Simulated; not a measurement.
# TaTiSi4: a trial structure relaxed, part 3 of 4

Aim: relax a trial structure of TaTiSi4 and see where it ends.

DFT PBE, scalar-relativistic, plane waves, PAW.

## (5) Final relaxation

The end of the coarse run is made exact in the group found at a tolerance of 0.06 Å and reduced to its primitive cell.

Edit input.yaml of step 4 so:

```diff
@@ -6,3 +6,3 @@
   atoms:
-    - { symbol: Ti, position: [0.5, 0.5, 0.5], spin: 1.0 }
+    - { symbol: Ti, position: [0.5, 0.5, 0.5] }
     - { symbol: Ta, position: [0.75, 0.75, 0.75] }
@@ -15,3 +15,3 @@
 kpoints:
-  mp_grid: { grid: [4, 4, 4] }
+  mp_grid: { grid: [10, 10, 10] }
 hamiltonian:
@@ -20,3 +20,2 @@
   occupations: { method: gaussian, width: 0.1 }
-  lower_state_search: "off"
 output:
@@ -25,4 +24,10 @@
   eigenvalues: true
-  populations: true
-magnetization:
-  spin_polarized: true
+  write_density: true
+  write_potential: true
+  elf: true
+  volumetric_format: npy
+relax:
+  adjacent_minimum: "off"
+  f_tol: 0.01
+  max_steps: 80
+  cell: { stress_tol: 0.05 }
```

The run is started by

```console
$ dft run input.yaml --threads 1 --pin off --max-ram 2560MiB --backend cpu --events-out ev --progress --plain --runs-dir out
```

What it wrote:

```text
Warning: RAYON_NUM_THREADS=1 ignored (pool sized by the plan → 1); use --threads N
Engine: dft, aarch64-unknown-linux-gnu
Pseudopotentials: kind: paw
Pseudopotential: Ti, paw, valence charge 12, recommended cutoff 420 eV (normal), Ti.paw
Pseudopotential: Ta, paw, valence charge 13, recommended cutoff 420 eV (normal), Ta.paw
Pseudopotential: Si, paw, valence charge 4, recommended cutoff 420 eV (normal), Si.paw
Functional definition: PBE
  parameter kappa = 0.804
  parameter beta = 0.06672455060314922
  exchange = pbe_x(kappa = kappa, mu = beta*pi^2/3)
  correlation = pbe_c(beta = beta)
Crystal: 6 atoms, lattice volume = 86.374 Å³
Basis set: ecut = 420 eV, 1651 PW (Γ), exchange–correlation on 90×72×64 points (8 copies of the dense FFT grid, shifted against one another)
Bands: 27, of which v1, the nominal top of the filled ones, is band 21 counted from 1 (20 counted from 0)
Symmetry: 4 space group operations
Space group: F222 (ITA 22), of the structure as read, at distance tolerance 4.4e-5 Å
k-points: 171 of 1000 (time reversal used)
Non-local potential: Ti, projectors of the file, l = 0: 3, l = 1: 2, l = 2: 3, l = 3: 1
Non-local potential: Ta, projectors of the file, l = 0: 3, l = 1: 2, l = 2: 2, l = 3: 1
Non-local potential: Si, projectors of the file, l = 0: 2, l = 1: 2, l = 2: 2
PAW form: soft (Blöchl's): semilocal exchange-correlation on the pseudo side does not see the compensation charge
PAW one-centre angular grid: Ti, 590 points (default); XC on 64 Gauss nodes
PAW one-centre angular grid: Ta, 590 points (default); XC on 64 Gauss nodes
PAW one-centre angular grid: Si, 110 points (default); XC on 64 Gauss nodes
Initial density: superposition of atomic densities (neutral atoms: chi_scale 0, normalization atom), corrected by the library's trained network
Initial wavefunctions: pseudopotential atomic-orbital guess
Functional: x = pbe(κ = 0.804, μ = 0.2195149727645171), c = pbe(β = 0.06672455060314922)
SCF iter   1: F=—  HF=-14978.281422 eV  |F-HF|=—  |Δ(HF+E_count)|=         —  Δρ=5.35e-3  dr2=3.61e-2  ethr=1.77e-3  ⟨swp⟩=6.1  Hψ=23128  notcnv=0
preconditioner: auto → Kerker (q_TF=auto, 2.410 Å⁻¹)  [metal: Δε(μ)=0.019 eV  Ē_g=6.802 eV  σ=0.100 eV  W_gap=0.11  n_scr=16 (ndim 8)  ℏωp=20.0 eV  f_vac=0.000  D(μ)=1.34/eV (n_scr^D=12)]
SCF iter   2: F=—  HF=-14978.279238 eV  |F-HF|=—  |Δ(HF+E_count)|=   2.18e-3  Δρ=2.59e-3  dr2=7.83e-3  ethr=8.81e-5  ⟨swp⟩=1.0  Hψ=5986  notcnv=0  defer=1
SCF iter   3: F=—  HF=-14978.278892 eV  |F-HF|=—  |Δ(HF+E_count)|=   3.46e-4  Δρ=4.66e-4  dr2=2.61e-4  ethr=1.91e-5  ⟨swp⟩=1.9  Hψ=4770  notcnv=0  defer=1
SCF iter   4: F=—  HF=-14978.278876 eV  |F-HF|=—  |Δ(HF+E_count)|=   1.66e-5  Δρ=7.90e-5  dr2=4.68e-6  ethr=6.36e-7  ⟨swp⟩=2.3  Hψ=5880  notcnv=0  defer=1
SCF iter   5: F=—  HF=-14978.278872 eV  |F-HF|=—  |Δ(HF+E_count)|=   3.31e-6  Δρ=1.51e-5  dr2=1.74e-7  ethr=1.14e-8  ⟨swp⟩=2.2  Hψ=6408  notcnv=0  defer=1
SCF iter   6: F=-14978.278872 eV  HF=-14978.278872 eV  |F-HF|=2.29e-9  |Δ(HF+E_count)|=   8.30e-9  Δρ=2.53e-6  dr2=5.27e-9  ethr=2.44e-10  ⟨swp⟩=12.5  Hψ=30830  notcnv=0
SCF 1 converged in 6 iterations: F = -14978.278872 eV  dr2 = 5.27e-9
relax step   1: F+E_penalty+E_count = -14978.27887240 eV  Δ(F+E_penalty+E_count) = +0.000e0 eV  max|allowed force component| = 3.256e-2 eV/Å  Δτ_max = 0.0000 Å  P = -0.036 GPa  Ω = 86.374 Å³  (6 SCF iters, dr2 threshold 1.00e-7 eV, accepted)
Crystal: 6 atoms, lattice volume = 86.771 Å³
Basis set: ecut = 420 eV, 1659 PW (Γ), exchange–correlation on 90×72×64 points (8 copies of the dense FFT grid, shifted against one another)
Initial density: handed on by an earlier stage of this run
Initial wavefunctions: those handed on with the density
iter 1 solved again at ethr=1.25e-5 eV; its pass at ethr=3.10e-3 eV (dr2=5.13e-3 eV) is discarded
SCF iter   1: F=—  HF=-14978.291928 eV  |F-HF|=—  |Δ(HF+E_count)|=         —  Δρ=2.38e-3  dr2=5.13e-3  ethr=1.25e-5  ⟨swp⟩=1.5  Hψ=24584  notcnv=0
preconditioner: auto → Kerker (q_TF=auto, 2.408 Å⁻¹)  [metal: Δε(μ)=0.009 eV  Ē_g=6.819 eV  σ=0.100 eV  W_gap=0.05  n_scr=16 (ndim 8)  ℏωp=19.9 eV  f_vac=0.000  D(μ)=1.34/eV (n_scr^D=4)]
SCF iter   2: F=—  HF=-14978.290604 eV  |F-HF|=—  |Δ(HF+E_count)|=   1.32e-3  Δρ=1.34e-3  dr2=1.72e-3  ethr=1.25e-5  ⟨swp⟩=1.0  Hψ=4617  notcnv=0
SCF iter   3: F=—  HF=-14978.289973 eV  |F-HF|=—  |Δ(HF+E_count)|=   6.31e-4  Δρ=1.37e-4  dr2=1.27e-5  ethr=4.19e-6  ⟨swp⟩=2.8  Hψ=8368  notcnv=0
SCF iter   4: F=—  HF=-14978.289963 eV  |F-HF|=—  |Δ(HF+E_count)|=   1.03e-5  Δρ=2.62e-5  dr2=3.57e-7  ethr=3.10e-8  ⟨swp⟩=2.2  Hψ=6885  notcnv=0
iter 5 did not close the SCF: its close was put off for the readings that it lacked (scf_convergence_deferred on its scf_iter line)
SCF iter   5: F=-14978.289963 eV  HF=-14978.289963 eV  |F-HF|=2.57e-9  |Δ(HF+E_count)|=   2.81e-8  Δρ=3.20e-6  dr2=7.75e-9  ethr=8.70e-10  ⟨swp⟩=2.3  Hψ=8013  notcnv=0
SCF iter   6: F=-14978.289963 eV  HF=-14978.289963 eV  |F-HF|=3.55e-10  |Δ(HF+E_count)|=  6.44e-10  Δρ=6.83e-7  dr2=4.63e-10  ethr=1.89e-11  ⟨swp⟩=5.5  Hψ=26673  notcnv=0
SCF 2 converged in 6 iterations: F = -14978.289963 eV  dr2 = 4.63e-10
relax step   2: F+E_penalty+E_count = -14978.28996292 eV  Δ(F+E_penalty+E_count) = -1.109e-2 eV  max|allowed force component| = 3.754e-2 eV/Å  Δτ_max = 0.0051 Å  P = -0.332 GPa  Ω = 86.771 Å³  energy of the carried Pulay correction = -9.245e-5 eV  (6 SCF iters, dr2 threshold 6.00e-7 eV, accepted)
Crystal: 6 atoms, lattice volume = 86.529 Å³
iter 1 solved again at ethr=4.54e-7 eV; its pass at ethr=3.10e-3 eV (dr2=1.86e-4 eV) is discarded
SCF iter   1: F=—  HF=-14978.290923 eV  |F-HF|=—  |Δ(HF+E_count)|=         —  Δρ=4.28e-4  dr2=2.16e-4  ethr=4.54e-7  ⟨swp⟩=2.0  Hψ=23568  notcnv=0
preconditioner: auto → Kerker (q_TF=auto, 2.409 Å⁻¹)  [metal: Δε(μ)=0.008 eV  Ē_g=6.829 eV  σ=0.100 eV  W_gap=0.04  n_scr=16 (ndim 8)  ℏωp=20.0 eV  f_vac=0.000  D(μ)=1.33/eV (n_scr^D=4)]
SCF iter   2: F=—  HF=-14978.290875 eV  |F-HF|=—  |Δ(HF+E_count)|=   4.76e-5  Δρ=2.29e-4  dr2=6.23e-5  ethr=4.54e-7  ⟨swp⟩=1.1  Hψ=4627  notcnv=0
SCF iter   3: F=—  HF=-14978.290856 eV  |F-HF|=—  |Δ(HF+E_count)|=   1.90e-5  Δρ=3.40e-5  dr2=1.34e-6  ethr=1.52e-7  ⟨swp⟩=2.6  Hψ=6445  notcnv=0
iter 4 did not close the SCF: its close was put off for the readings that it lacked (scf_convergence_deferred on its scf_iter line)
SCF iter   4: F=-14978.290856 eV  HF=-14978.290856 eV  |F-HF|=2.28e-8  |Δ(HF+E_count)|=   3.33e-7  Δρ=7.37e-6  dr2=4.09e-8  ethr=3.27e-9  ⟨swp⟩=2.1  Hψ=6512  notcnv=0
iter 5 did not close the SCF: its close was put off for the readings that it lacked (scf_convergence_deferred on its scf_iter line)
SCF iter   5: F=-14978.290856 eV  HF=-14978.290856 eV  |F-HF|=4.47e-10  |Δ(HF+E_count)|=   4.73e-9  Δρ=1.40e-6  dr2=1.22e-9  ethr=9.98e-11  ⟨swp⟩=2.1  Hψ=7314  notcnv=0
SCF iter   6: F=-14978.290856 eV  HF=-14978.290856 eV  |F-HF|=3.27e-11  |Δ(HF+E_count)|=  1.13e-10  Δρ=2.25e-7  dr2=5.32e-11  ethr=2.98e-12  ⟨swp⟩=4.6  Hψ=23547  notcnv=0
SCF 3 converged in 6 iterations: F = -14978.290856 eV  dr2 = 5.32e-11
relax step   3: F+E_penalty+E_count = -14978.29085583 eV  Δ(F+E_penalty+E_count) = -8.929e-4 eV  max|allowed force component| = 2.082e-2 eV/Å  Δτ_max = 0.0031 Å  P = +0.021 GPa  Ω = 86.529 Å³  energy of the carried Pulay correction = -3.629e-5 eV  (6 SCF iters, dr2 threshold 6.00e-7 eV, accepted)
Crystal: 6 atoms, lattice volume = 86.519 Å³
iter 1 solved again at ethr=3.39e-8 eV; its pass at ethr=3.10e-3 eV (dr2=1.39e-5 eV) is discarded
SCF iter   1: F=—  HF=-14978.290929 eV  |F-HF|=—  |Δ(HF+E_count)|=         —  Δρ=9.24e-5  dr2=1.39e-5  ethr=3.39e-8  ⟨swp⟩=2.0  Hψ=23305  notcnv=0
preconditioner: auto → Kerker (q_TF=auto, 2.409 Å⁻¹)  [metal: Δε(μ)=0.007 eV  Ē_g=6.831 eV  σ=0.100 eV  W_gap=0.04  n_scr=16 (ndim 8)  ℏωp=20.0 eV  f_vac=0.000  D(μ)=1.33/eV (n_scr^D=4)]
SCF iter   2: F=—  HF=-14978.290922 eV  |F-HF|=—  |Δ(HF+E_count)|=   7.57e-6  Δρ=4.92e-5  dr2=3.78e-6  ethr=3.39e-8  ⟨swp⟩=1.0  Hψ=4620  notcnv=0
SCF iter   3: F=—  HF=-14978.290921 eV  |F-HF|=—  |Δ(HF+E_count)|=   9.32e-7  Δρ=8.29e-6  dr2=1.05e-7  ethr=9.22e-9  ⟨swp⟩=2.4  Hψ=6307  notcnv=0
iter 4 did not close the SCF: its close was put off for the readings that it lacked (scf_convergence_deferred on its scf_iter line)
SCF iter   4: F=-14978.290921 eV  HF=-14978.290921 eV  |F-HF|=1.27e-9  |Δ(HF+E_count)|=   2.49e-8  Δρ=1.92e-6  dr2=2.81e-9  ethr=2.55e-10  ⟨swp⟩=2.0  Hψ=6430  notcnv=0
iter 5 did not close the SCF: its close was put off for the readings that it lacked (scf_convergence_deferred on its scf_iter line)
SCF iter   5: F=-14978.290921 eV  HF=-14978.290921 eV  |F-HF|=3.46e-11  |Δ(HF+E_count)|=  5.33e-10  Δρ=3.08e-7  dr2=7.52e-11  ethr=6.86e-12  ⟨swp⟩=2.2  Hψ=7017  notcnv=0
SCF iter   6: F=-14978.290921 eV  HF=-14978.290921 eV  |F-HF|=1.09e-11  |Δ(HF+E_count)|=  9.09e-12  Δρ=5.76e-8  dr2=4.24e-12  ethr=1.00e-12  ⟨swp⟩=5.0  Hψ=20344  notcnv=0
SCF 4 converged in 6 iterations: F = -14978.290921 eV  dr2 = 4.24e-12
relax step   4: F+E_penalty+E_count = -14978.29092089 eV  Δ(F+E_penalty+E_count) = -6.506e-5 eV  max|allowed force component| = 1.020e-2 eV/Å  Δτ_max = 0.0013 Å  P = +0.030 GPa  Ω = 86.519 Å³  energy of the carried Pulay correction = -3.386e-5 eV  (6 SCF iters, accepted)
Crystal: 6 atoms, lattice volume = 86.524 Å³
iter 1 solved again at ethr=4.75e-8 eV; its pass at ethr=3.10e-3 eV (dr2=1.95e-5 eV) is discarded
SCF iter   1: F=—  HF=-14978.290951 eV  |F-HF|=—  |Δ(HF+E_count)|=         —  Δρ=1.13e-4  dr2=2.09e-5  ethr=4.75e-8  ⟨swp⟩=2.0  Hψ=22967  notcnv=0
preconditioner: auto → Kerker (q_TF=auto, 2.409 Å⁻¹)  [metal: Δε(μ)=0.006 eV  Ē_g=6.831 eV  σ=0.100 eV  W_gap=0.03  n_scr=16 (ndim 8)  ℏωp=20.0 eV  f_vac=0.000  D(μ)=1.34/eV (n_scr^D=4)]
SCF iter   2: F=—  HF=-14978.290942 eV  |F-HF|=—  |Δ(HF+E_count)|=   8.60e-6  Δρ=6.21e-5  dr2=6.32e-6  ethr=4.75e-8  ⟨swp⟩=1.0  Hψ=4617  notcnv=0
SCF iter   3: F=—  HF=-14978.290943 eV  |F-HF|=—  |Δ(HF+E_count)|=   6.00e-7  Δρ=9.39e-6  dr2=1.27e-7  ethr=1.54e-8  ⟨swp⟩=2.0  Hψ=6138  notcnv=0
iter 4 did not close the SCF: its close was put off for the readings that it lacked (scf_convergence_deferred on its scf_iter line)
SCF iter   4: F=-14978.290942 eV  HF=-14978.290942 eV  |F-HF|=1.78e-9  |Δ(HF+E_count)|=   4.10e-8  Δρ=2.42e-6  dr2=4.48e-9  ethr=3.11e-10  ⟨swp⟩=2.0  Hψ=6571  notcnv=0
iter 5 did not close the SCF: its close was put off for the readings that it lacked (scf_convergence_deferred on its scf_iter line)
SCF iter   5: F=-14978.290942 eV  HF=-14978.290942 eV  |F-HF|=1.13e-10  |Δ(HF+E_count)|=  5.42e-10  Δρ=5.23e-7  dr2=2.09e-10  ethr=1.09e-11  ⟨swp⟩=2.2  Hψ=6987  notcnv=0
SCF iter   6: F=-14978.290942 eV  HF=-14978.290942 eV  |F-HF|=3.64e-12  |Δ(HF+E_count)|=  5.46e-11  Δρ=7.44e-8  dr2=6.15e-12  ethr=1.00e-12  ⟨swp⟩=4.1  Hψ=21297  notcnv=0
SCF 5 converged in 6 iterations: F = -14978.290942 eV  dr2 = 6.15e-12
relax step   5: F+E_penalty+E_count = -14978.29094248 eV  Δ(F+E_penalty+E_count) = -2.159e-5 eV  max|allowed force component| = 1.832e-4 eV/Å  Δτ_max = 0.0013 Å  P = +0.011 GPa  Ω = 86.524 Å³  energy of the carried Pulay correction = -3.503e-5 eV  (6 SCF iters, accepted)
Basis set: ecut = 420 eV, 1659 PW (Γ), exchange–correlation on 90×72×72 points (8 copies of the dense FFT grid, shifted against one another)
Initial wavefunctions: pseudopotential atomic-orbital guess (no wavefunctions were taken with the density)
iter 1 solved again at ethr=2.92e-7 eV; its pass at ethr=3.10e-3 eV (dr2=1.20e-4 eV) is discarded
SCF iter   1: F=—  HF=-14978.291005 eV  |F-HF|=—  |Δ(HF+E_count)|=         —  Δρ=9.14e-5  dr2=1.61e-7  ethr=2.92e-7  ⟨swp⟩=2.9  Hψ=33503  notcnv=0
SCF iter   2: F=—  HF=-14978.291019 eV  |F-HF|=—  |Δ(HF+E_count)|=   1.44e-5  Δρ=4.63e-5  dr2=4.15e-8  ethr=3.92e-10  ⟨swp⟩=2.1  Hψ=6788  notcnv=0
SCF iter   3: F=—  HF=-14978.291023 eV  |F-HF|=—  |Δ(HF+E_count)|=   3.88e-6  Δρ=6.55e-7  dr2=4.13e-10  ethr=1.01e-10  ⟨swp⟩=1.0  Hψ=4617  notcnv=0
SCF iter   4: F=—  HF=-14978.291023 eV  |F-HF|=—  |Δ(HF+E_count)|=  2.13e-10  Δρ=2.43e-7  dr2=6.83e-11  ethr=1.01e-12  ⟨swp⟩=2.3  Hψ=6739  notcnv=0
iter 5 did not close the SCF: its close was put off for the readings that it lacked (scf_convergence_deferred on its scf_iter line)
SCF iter   5: F=-14978.291023 eV  HF=-14978.291023 eV  |F-HF|=7.28e-12  |Δ(HF+E_count)|=  1.82e-12  Δρ=2.61e-8  dr2=3.81e-13  ethr=1.00e-12  ⟨swp⟩=1.0  Hψ=4617  notcnv=0
iter 6 did not close the SCF: its close was put off for the readings that it lacked (scf_convergence_deferred on its scf_iter line)
SCF iter   6: F=-14978.291023 eV  HF=-14978.291023 eV  |F-HF|=1.82e-12  |Δ(HF+E_count)|=  1.82e-12  Δρ=5.30e-9  dr2=2.60e-14  ethr=1.00e-12  ⟨swp⟩=1.0  Hψ=4617  notcnv=0
iter 7 did not close the SCF: its close was put off for the readings that it lacked (scf_convergence_deferred on its scf_iter line)
SCF iter   7: F=-14978.291023 eV  HF=-14978.291023 eV  |F-HF|=5.46e-12  |Δ(HF+E_count)|=  1.82e-12  Δρ=2.55e-9  dr2=1.15e-14  ethr=1.00e-12  ⟨swp⟩=1.0  Hψ=4617  notcnv=0
iter 8 did not close the SCF: its close was put off for the readings that it lacked (scf_convergence_deferred on its scf_iter line)
SCF iter   8: F=-14978.291023 eV  HF=-14978.291023 eV  |F-HF|=1.82e-12  |Δ(HF+E_count)|=    0.00e0  Δρ=2.88e-10  dr2=1.07e-16  ethr=1.00e-12  ⟨swp⟩=1.0  Hψ=4617  notcnv=0
SCF iter   9: F=-14978.291023 eV  HF=-14978.291023 eV  |F-HF|=1.82e-12  |Δ(HF+E_count)|=    0.00e0  Δρ=2.05e-10  dr2=8.10e-17  ethr=1.00e-12  ⟨swp⟩=2.0  Hψ=11735  notcnv=0
SCF 6 converged in 9 iterations: F = -14978.291023 eV  dr2 = 8.10e-17
relax step   6: F+E_penalty+E_count = -14978.29102301 eV  Δ(F+E_penalty+E_count) = -8.053e-5 eV  max|allowed force component| = 2.423e-4 eV/Å  Δτ_max = 0.0000 Å  P = +0.012 GPa  Ω = 86.524 Å³  stress off target by 3.54e-2 GPa  SCF on the basis re-selected at this cell (its energy is not comparable with the rows above)  (9 SCF iters)
basis re-selected at this cell: Δ(F+E_penalty+E_count) = -8.053e-5 eV, ΔP = +0.001 GPa vs the last step (what re-selecting the basis moved, of the pressure what is left beyond the Pulay correction that the steps carried, after the strain that the cell walked since its last selection, with what the two solves' SCF thresholds leave and, on support functions, any second-order correction that the steps lacked; it is no measure of the basis error at this ecutwfc). The dense FFT grid was sized anew with the basis: this SCF ran on 45×36×36 points, the steps before it on 45×36×32, so part of this shift can come from that change (see relax.cell in the input reference). This SCF's stress stands 3.54e-2 GPa from its target on what of the cell is left free (relax.cell.stress_tol is 5.00e-2 GPa) and its largest allowed force component is 2.42e-4 eV/Å (relax.f_tol is 1.00e-2 eV/Å): within both
SCF converged after 9 iterations
Free energy (F): -14978.291023 eV
Harris-Foulkes:  -14978.291023 eV  (|F-HF|=1.82e-12)
Internal energy: -14978.284341 eV  (E = F + TS)
E sigma→0 (E₀):  -14978.287682 eV
Entropy (-TS):   -0.006682 eV (-1.114 meV/atom)
Fermi energy:    13.847109 eV
--- Per-component energies (eV) ---
  E_band       = -200.943696
  E_kinetic    = 812.171713
  E_local      = -1805.255343  (includes V_loc(G=0)·N_el)
  E_nonlocal   = 123.781598
  E_hartree    = 742.896845
  E_xc         = -543.879972
  E_vxc        = -522.810989  (∫ρ·V_xc dr)
  E_paw        = -11495.498451  (= ΣΔE_a)
  E_vpaw       = -294.624671  (= ΣTr[D̂ρ^β])
  E_aug_tail   = 0.000306  (compensation charges beyond the density's cutoff)
  E_ewald      = -2812.501036
  E_smearing   = -0.006682  (= −TS)
  E_closure    = 0.000000  (closes the sum)
  Σ components = -14978.291023   (vs F -14978.291023, Δ=0.00e0)
--- Forces (eV/Å), atoms counted from 1 ---
  atom   1  Ti     0.00000000     0.00000000     0.00000000
  atom   2  Ta     0.00000000     0.00000000     0.00000000
  atom   3  Si     0.00000000    -0.00024234    -0.00000000
  atom   4  Si     0.00000000     0.00024234    -0.00000000
  atom   5  Si     0.00000000     0.00004856     0.00000000
  atom   6  Si    -0.00000000    -0.00004856     0.00000000
  max |Σ_I F_I| component: 2.78e-17 eV/Å
--- Stress (GPa, compression-positive) ---
        0.004978       0.000000       0.000000
        0.000000       0.035367       0.000000
        0.000000       0.000000      -0.004079
  P = ⅓ Tr σ = 0.0121 GPa (0.121 kbar)
--- Band table (eV; the first three rows and the last of 171) ---
  k-point 0: bands = ["-53.7304", "-42.7384", "-20.3531", "-20.3447", "-20.3084", "-19.0879", "-19.0793", "-18.9956", "0.7933", "6.5003", "7.5068", "7.9569", "8.0007", "9.4679", "9.5317", "10.7564", "11.0519", "11.2392", "11.5257", "12.1825", "12.2497", "15.7313", "16.4125", "16.7487", "16.7742", "17.0860", "17.7027"]
  k-point 1: bands = ["-53.7304", "-42.7384", "-20.3532", "-20.3448", "-20.3091", "-19.0881", "-19.0796", "-18.9959", "0.9044", "6.3977", "6.9974", "7.8040", "8.3539", "9.5439", "9.8076", "10.5503", "11.0604", "11.3173", "11.6679", "12.1607", "12.2299", "15.6093", "16.5533", "16.6605", "16.8735", "17.0838", "17.4069"]
  k-point 2: bands = ["-53.7304", "-42.7383", "-20.3536", "-20.3452", "-20.3109", "-19.0887", "-19.0802", "-18.9966", "1.2308", "6.0766", "6.2741", "7.7085", "8.4751", "9.4768", "10.1565", "10.4626", "11.3048", "11.4039", "11.9784", "12.2175", "12.4215", "15.2305", "16.2856", "16.4543", "16.6779", "16.8666", "17.3703"]
  k-point 170: bands = ["-53.7304", "-42.7383", "-20.3545", "-20.3425", "-20.3117", "-19.0895", "-19.0882", "-18.9943", "2.5987", "2.9066", "8.2785", "8.3284", "8.3732", "8.3806", "9.9621", "10.3583", "11.4750", "12.0575", "12.1771", "12.3894", "13.9414", "13.9939", "16.6831", "16.7662", "16.8095", "16.9283", "16.9755"]
--- Relaxed structure (5 steps of the walk, 5 accepted, 1 SCFs on fresh bases) ---
  F+E_penalty+E_count = -14978.29102301 eV   max|allowed force component| = 2.423e-4 eV/Å   (the final SCF, on the basis selected at the relaxed cell)
  cell:  # Å, volume = 86.5240 Å³
    - [0.0, 4.163517919855854, 4.317637346422273]
    - [2.4065780171641, 0.0, 4.317637346422273]
    - [2.4065780171641, 4.163517919855854, 0.0]
  atoms:
    - { symbol: Ti, position: [0.49999999999999994, 0.49999999999999994, 0.5] }
    - { symbol: Ta, position: [0.7500000000000002, 0.7499999999999998, 0.7500000000000002] }
    - { symbol: Si, position: [0.8458073271408151, 0.15419267285918486, 0.8458073271408151] }
    - { symbol: Si, position: [0.1541926728591851, 0.8458073271408149, 0.1541926728591852] }
    - { symbol: Si, position: [0.08924225390892945, 0.4107577460910705, 0.08924225390892951] }
    - { symbol: Si, position: [0.41075774609107063, 0.08924225390892934, 0.41075774609107063] }
```

Wall time 5.2 min (1 thread of Arm Neoverse V2, shared host); peak memory 0.62 GiB.

Step by step:

| step | E - E(step 1) (eV/cell) | largest force component (eV/Å) | pressure (GPa) | volume (Å³) |
| --- | --- | --- | --- | --- |
| 1 | 0.0000 | 0.0326 | -0.04 | 86.37 |
| 2 | -0.0111 | 0.0375 | -0.33 | 86.77 |
| 3 | -0.0120 | 0.0208 | 0.02 | 86.53 |
| 4 | -0.0120 | 0.0102 | 0.03 | 86.52 |
| 5 | -0.0121 | 0.0002 | 0.01 | 86.52 |
| 6 | -0.0122 | 0.0002 | 0.01 | 86.52 |

Step 1 is the start. Step 6 repeats the geometry before it on a plane-wave basis chosen anew for that cell, so its energy need not be comparable with the rows above.

Lengths and angles in the start's conventional setting:

|  | before | after | change |
| --- | --- | --- | --- |
| a (Å) | 4.793 | 4.813 | +0.4 % |
| b (Å) | 8.269 | 8.327 | +0.7 % |
| c (Å) | 8.716 | 8.635 | -0.9 % |
| volume (Å³/atom) | 14.40 | 14.42 | +0.2 % |
| shortest distance (Å) | 2.543 | 2.530 | -0.5 % |
| space group (0.01 Å) | F222 | F222 | same |

Forces and stress were held to the start's 4 operations: a distortion of lower symmetry was not tested.

The maps below are laid out on this run's own conventional cell (a, b, c = 4.813, 8.327, 8.635 Å).

Density in a lattice plane of the grid's cell (edges 8.33 and 8.64 Å, at 0.000 of the third edge), which holds Ti and Si.

Ten even steps from ' ' (0.06 e/Å³) to '@' (10.05 e/Å³):
```
                    ..==**==..                  
                                                
                                                
                                                
                                                
                                                
                                                
                                                
**==..                                      ..==
@@##::                                      ::##
**==..                                      ..==
                                                
                                                
                                                
                                                
                                                
                                                
                                                
                    ..==**==..                  
                    ::##@@##::                  
```
Columns run along the first of these edges and rows up along the second, over one cell in 24 and 20 even steps from the bottom left corner. Atoms in the plane (fractional): Ti at (0.00, 0.50), Ti at (0.50, 0.00), Si at (0.35, 0.50), Si at (0.85, 0.00), Si at (0.15, 0.00), Si at (0.65, 0.50).

ELF in the same plane.

Ten even steps from '0' (0.00) to '9' (0.73):
```
676447984158685148974467
247999865313322356899974
125887545653335654578852
346764236887678863246764
668853235886668853235886
678863246764346764236887
335654578852125887545653
331356899974247999865322
685148974467676447984158
057149847459995474894175
685148974467676447984158
322356899974247999865313
335654578852125887545653
678863246764346764236887
668853235886668853235886
346764236887678863246764
125887545653335654578852
247999865322331356899974
676447984158685148974467
995474894175057149847459
```
Columns run along the first of these edges and rows up along the second, over one cell in 24 and 20 even steps from the bottom left corner. Atoms in the plane (fractional): Ti at (0.00, 0.50), Ti at (0.50, 0.00), Si at (0.35, 0.50), Si at (0.85, 0.00), Si at (0.15, 0.00), Si at (0.65, 0.50).

Both are smooth fields of the valence electrons: close to the nuclei they are not physical.

Outside the cores ELF peaks at 0.78 on the Si–Ta line, 0.9 Å from Si; 0.77 on the Si–Si line, 1.0 Å from Si.

[end of part 3 of 4]
